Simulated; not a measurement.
**BiPd: response to strain**

BiPd is deformed so: equal xy, yz and zx engineering shear strains of +2 %. What stress and forces result, by LAPW, PAW and all-electron datasets made for the crystal?

Computed with an electronic-structure code (DFT PBEsol, scalar-relativistic, unless a step's input says otherwise).

## 1. The system as given

It takes space group P6_3/mmc (No. 194, hexagonal). The conventional cell has a = 4.230 Å, b = 4.230 Å, c = 5.690 Å, α = 90.00°, β = 90.00°, γ = 120.00°. Bi (site symmetry -6m2) has 6 Pd at 2.83 Å in its first shell of neighbours. Around Pd (site symmetry -3m) lie 6 Bi at 2.83 Å and 2 Pd at 2.85 Å.

As a file:

```cif
data_structure
_symmetry_space_group_name_H-M 'P6_3/mmc'
_symmetry_Int_Tables_number 194
_cell_length_a 4.2300
_cell_length_b 4.2300
_cell_length_c 5.6900
_cell_angle_alpha 90.000
_cell_angle_beta 90.000
_cell_angle_gamma 120.000
_cell_volume 88.17
loop_
_atom_site_label
_atom_site_type_symbol
_atom_site_symmetry_multiplicity
_atom_site_Wyckoff_symbol
_atom_site_fract_x
_atom_site_fract_y
_atom_site_fract_z
_atom_site_occupancy
Bi1 Bi 2 c 0.33333 0.66667 0.25000 1
Pd1 Pd 2 a 0.00000 0.00000 0.00000 1
```

The file gives the conventional cell by its symmetry; the runs use the cell typed in the input.

Atoms are numbered in the order of the input: Bi1, Bi2, Pd3, Pd4.

## 2. After the deformation

Space group P6_3/mmc before, P-1 after.

## 3. Full-potential LAPW

File input.yaml:

```yaml
crystal:
  lattice:
    - [4.2300011007, 0.042300011, 0.042300011]
    - [-2.0783676663, 3.6421384058, 0.0154828786]
    - [0.0569, 0.0569, 5.69]
  atoms:
    - { symbol: Bi, position: [0.3333333333, 0.6666666667, 0.25] }
    - { symbol: Bi, position: [0.6666666667, 0.3333333333, 0.75] }
    - { symbol: Pd, position: [0.0, 0.0, 0.0] }
    - { symbol: Pd, position: [0.0, 0.0, 0.5] }
kpoints:
  mp_grid: { grid: [9, 9, 6] }
  band_path:
    path:
      - [0.0, 0.0, 0.0]
      - [0.0, -0.5, 0.0]
      - [0.0, 0.0, 0.5]
      - [0.0, 0.0, 0.0]
      - [-0.5, 0.0, 0.0]
      - [-0.5, 0.5, -0.5]
      - [0.0, 0.0, 0.0]
      - [-0.5, 0.0, -0.5]
      - [-0.5, 0.5, 0.0]
    npoints: 5
scf:
  occupations: { method: fermi_dirac, width: 0.03 }
hamiltonian:
  xc: pbesol
  pseudopotentials: { kind: all_electron, lapw: { basis_error: 0.0005 } }
output:
  forces: true
  stress: true
  eigenvalues: true
```

On the command line:

```sh
$ dft run input.yaml --threads 1 --pin off --max-ram 4096MiB --backend cpu --events-out ev --progress --plain --runs-dir out
```

Output, shortened:

```text
LAPW: plane waves up to 8.595 Å⁻¹, error target 5.0e-4 eV per atom; small_component_spin mean_spin; Pd in spheres of 1.386 Å, 28 of its electrons in bands, Dirac shells []; Bi in spheres of 1.413 Å, 37 of its electrons in bands, Dirac shells []
[...]
Pseudopotentials: kind: all_electron
Pseudopotential: Bi, LAPW, valence charge 37, Koelling and Harmon's equation, gaussian nucleus
Pseudopotential: Pd, LAPW, valence charge 28, Koelling and Harmon's equation, gaussian nucleus
Functional definition: PBEsol
[...]
Crystal: 4 atoms, lattice volume = 88.144 Å³
Basis set: ecut = 281.42922182284246 eV, 943 PW (Γ), exchange–correlation at level 2
Bands: 78, of which v1, the nominal top of the filled ones, is band 65 counted from 1 (64 counted from 0)
Symmetry: 2 space group operations
Space group: P-1 (ITA 2), of the structure as read, at distance tolerance 4.5e-5 Å
k-points: 244 of 486
[...]
SCF iter   1: F=—  HF=-1445588.660119 eV  |F-HF|=—  |Δ(HF+E_count)|=         —  Δρ=5.53e-2  dr2=4.54e0  ethr=3.49e-3  ⟨swp⟩=2.0  Hψ=113247  notcnv=0
[...]
the basis was enlarged: its passes take 496.4 KiB over the memory plan, 1 of 1 planned eigensolver slots
[...]
SCF iter   8: F=-1445585.189888 eV  HF=-1445585.189888 eV  |F-HF|=8.75e-8  |Δ(HF+E_count)|=   2.87e-7  Δρ=6.82e-6  dr2=6.29e-8  ethr=5.51e-10  ⟨swp⟩=2.4  Hψ=54564  notcnv=0
[...]
NSCF: frozen V_eff on 41 k-points
SCF converged after 8 iterations
Free energy (F): -1445585.189888 eV
[...]
E sigma→0 (E₀):  -1445585.185977 eV
Entropy (-TS):   -0.007822 eV (-1.955 meV/atom)
Fermi energy:    18.400935 eV
[...]
--- Forces (eV/Å), atoms counted from 1 ---
  atom   1  Bi     0.12017072    -0.00478610    -0.00946651
  atom   2  Bi    -0.12017072     0.00478610     0.00946651
  atom   3  Pd     0.00000000     0.00000000     0.00000000
  atom   4  Pd     0.00000000     0.00000000     0.00000000
[...]
--- Stress (GPa, compression-positive) ---
        0.613800      -0.606830      -0.790808
       -0.606830       0.581437      -0.784785
       -0.790808      -0.784785      -0.349169
  P = ⅓ Tr σ = 0.2820 GPa (2.820 kbar)
--- Band table (eV; the first three rows and the last of 244) ---
[...]
```

It took 3.7 min on 1 thread of Intel Xeon 6975P-C (Granite Rapids), shared host; peak memory 3 GiB.

In short: pressure 0.28 GPa; no gap; largest force 0.121 eV/Å.

## 4. PAW with frozen cores

File input.yaml:

```yaml
crystal:
  lattice:
    - [4.2300011007, 0.042300011, 0.042300011]
    - [-2.0783676663, 3.6421384058, 0.0154828786]
    - [0.0569, 0.0569, 5.69]
  atoms:
    - { symbol: Bi, position: [0.3333333333, 0.6666666667, 0.25] }
    - { symbol: Bi, position: [0.6666666667, 0.3333333333, 0.75] }
    - { symbol: Pd, position: [0.0, 0.0, 0.0] }
    - { symbol: Pd, position: [0.0, 0.0, 0.5] }
kpoints:
  mp_grid: { grid: [9, 9, 6] }
scf:
  occupations: { method: fermi_dirac, width: 0.03 }
hamiltonian:
  xc: pbesol
  pseudopotentials: { kind: paw }
output:
  forces: true
  stress: true
  eigenvalues: true
  efg: { contact_densities: true }
```

On the command line:

```sh
$ dft run input.yaml --threads 1 --pin off --max-ram 4096MiB --backend cpu --events-out ev --progress --plain --runs-dir out
```

Output, shortened:

```text
Pd, Bi: output.efg is read without spin–orbit coupling, which moves field gradients at and beside such atoms by some per cent and up to a factor of two; PAW files take it under magnetization.noncollinear and magnetization.spin_orbit
[...]
Pseudopotentials: kind: paw
Pseudopotential: Bi, paw, valence charge 15, recommended cutoff 420 eV (normal)
Pseudopotential: Pd, paw, valence charge 18, recommended cutoff 420 eV (normal)
Functional definition: PBEsol
[...]
Crystal: 4 atoms, lattice volume = 88.144 Å³
Basis set: ecut = 420 eV, 1705 PW (Γ), exchange–correlation on 60×60×80 points (8 copies of the dense FFT grid, shifted against one another)
Bands: 40, of which v1, the nominal top of the filled ones, is band 33 counted from 1 (32 counted from 0)
Symmetry: 2 space group operations
Space group: P-1 (ITA 2), of the structure as read, at distance tolerance 4.5e-5 Å
k-points: 244 of 486
[...]
--- Stress (GPa, compression-positive) ---
        0.608854      -0.608677      -0.791846
       -0.608677       0.576622      -0.785958
       -0.791846      -0.785958      -0.347448
  P = ⅓ Tr σ = 0.2793 GPa (2.793 kbar)
--- PAW observables at the nuclei: V_zz in 10²¹ V/m², potentials from the cell's mean, atoms counted from 1 ---
  atom   1  Bi V_zz =    +9.303844   η = 0.0395   by run symmetry: allowed
            electrostatic potential = -17835.769759 V   contact ρ = 17883758.064340 e/Å³
  atom   2  Bi V_zz =    +9.303844   η = 0.0395   by run symmetry: allowed
            electrostatic potential = -17835.769759 V   contact ρ = 17883758.064340 e/Å³
  atom   3  Pd V_zz =    -5.164534   η = 0.1001   by run symmetry: allowed
            electrostatic potential = -7252.196670 V   contact ρ = 864342.135001 e/Å³
  atom   4  Pd V_zz =    -5.144862   η = 0.0465   by run symmetry: allowed
            electrostatic potential = -7252.196635 V   contact ρ = 864342.279973 e/Å³
--- Band table (eV; the first three rows and the last of 244) ---
[...]
```

It took 19 s on 1 thread of Intel Xeon 6975P-C (Granite Rapids), shared host; peak memory 0.88 GiB.

In short: pressure 0.28 GPa; no gap; largest force 0.121 eV/Å; Vzz Bi1 9.30 (η = 0.04), Pd3 -5.16 (η = 0.10), Pd4 -5.14 (η = 0.05) (10²¹ V/m²).

## 5. Datasets made for this crystal

Changes to input.yaml since step 4:

```diff
@@ -16,3 +16,3 @@
   xc: pbesol
-  pseudopotentials: { kind: paw }
+  pseudopotentials: { kind: all_electron, datasets: crystal }
 output:
```

On the command line:

```sh
$ dft run input.yaml --threads 1 --pin off --max-ram 4096MiB --backend cpu --events-out ev --progress --plain --runs-dir out
```

Output, shortened:

```text
[...]
band count auto-derived: 31 (N_el = 50.0; filled up to band 25; 30 by the electrons, moments and atoms)
Pd, Bi: output.efg is read without spin–orbit coupling, which moves field gradients at and beside such atoms by some per cent and up to a factor of two; PAW files take it under magnetization.noncollinear and magnetization.spin_orbit
[...]
Pseudopotentials: kind: all_electron
Pseudopotential: Bi, paw, valence charge 15, recommended cutoff 260 eV (normal), Koelling and Harmon's equation, gaussian nucleus
Pseudopotential: Pd, paw, valence charge 18, recommended cutoff 260 eV (normal), Koelling and Harmon's equation, gaussian nucleus
Functional definition: PBEsol
[...]
Crystal: 4 atoms, lattice volume = 88.144 Å³
Basis set: ecut = 260 eV, 869 PW (Γ), exchange–correlation on 48×48×60 points (8 copies of the dense FFT grid, shifted against one another)
[...]
       -0.607365       0.582219      -0.784947
       -0.790975      -0.784947      -0.349031
  P = ⅓ Tr σ = 0.2826 GPa (2.826 kbar)
  It holds what live shells' own plane waves past their cutoff add
--- PAW observables at the nuclei: V_zz in 10²¹ V/m², potentials from the cell's mean, atoms counted from 1 ---
  atom   1  Bi V_zz =    +9.356675   η = 0.0390   by run symmetry: allowed
            electrostatic potential = -17832.541482 V   contact ρ = 17870913.677516 e/Å³
  atom   2  Bi V_zz =    +9.356675   η = 0.0390   by run symmetry: allowed
            electrostatic potential = -17832.541482 V   contact ρ = 17870913.677516 e/Å³
  atom   3  Pd V_zz =    -5.060975   η = 0.0947   by run symmetry: allowed
            electrostatic potential = -7250.351304 V   contact ρ = 864344.383251 e/Å³
  atom   4  Pd V_zz =    -5.040794   η = 0.0490   by run symmetry: allowed
            electrostatic potential = -7250.350760 V   contact ρ = 864344.523546 e/Å³
--- Band table (eV; the first three rows and the last of 244) ---
[... band rows left out ...]
[...]
```

It took 61 s on 1 thread of Intel Xeon 6975P-C (Granite Rapids), shared host; peak memory 1.8 GiB.

This run gives: pressure 0.28 GPa; no gap; largest force 0.121 eV/Å; Vzz Bi1 9.36 (η = 0.04), Pd3 -5.06 (η = 0.09), Pd4 -5.04 (η = 0.05) (10²¹ V/m²).

## 6. Stress and forces compared

Stress (GPa, compression positive):

```
          method    xx    yy     zz     yz     xz     xy
            LAPW  0.61  0.58  -0.35  -0.78  -0.79  -0.61
             PAW  0.61  0.58  -0.35  -0.79  -0.79  -0.61
crystal datasets  0.61  0.58  -0.35  -0.78  -0.79  -0.61
```

Forces (eV/Å):

```
atom  LAPW x  LAPW y  LAPW z   PAW x   PAW y   PAW z  crystal datasets x  crystal datasets y  crystal datasets z
 Bi1   0.120  -0.005  -0.009   0.121  -0.005  -0.009               0.120              -0.005              -0.009
 Bi2  -0.120   0.005   0.009  -0.121   0.005   0.009              -0.120               0.005               0.009
 Pd3   0.000   0.000   0.000   0.000   0.000   0.000               0.000               0.000               0.000
 Pd4   0.000   0.000   0.000   0.000   0.000   0.000               0.000               0.000               0.000
```

| method | pressure (GPa) | largest force (eV/Å) | Vzz Bi1 (10²¹ V/m²) | Vzz Pd3 (10²¹ V/m²) | Vzz Pd4 (10²¹ V/m²) | SCF cycles, by the record's count |
| --- | --- | --- | --- | --- | --- | --- |
| LAPW | 0.28 | 0.121 | – | – | – | 8 |
| PAW | 0.28 | 0.121 | 9.30 | -5.16 | -5.14 | 6 |
| crystal datasets | 0.28 | 0.121 | 9.36 | -5.06 | -5.04 | 11 |

## 7. Outcome

| quantity | value |
| --- | --- |
| pressure | LAPW 0.28, PAW 0.28, crystal datasets 0.28 GPa |
| largest shear or deviatoric stress (LAPW) | 0.79 GPa |

**Reading.** The largest part of the stress beyond the pressure is 0.79 GPa in size; the atoms are carried along and not relaxed. No run of the undeformed cell stands beside it, so pressure and stress hold what the given cell had before the change, as far as its symmetry allows. PAW: stress within 0.01 GPa of LAPW, forces within 1 meV/Å. Crystal datasets: stress within 0.01 GPa of LAPW, forces within 1 meV/Å. Spin-orbit coupling is left out, though the cell holds Bi; in elements this heavy it can shift bands and gaps by tenths of an eV.
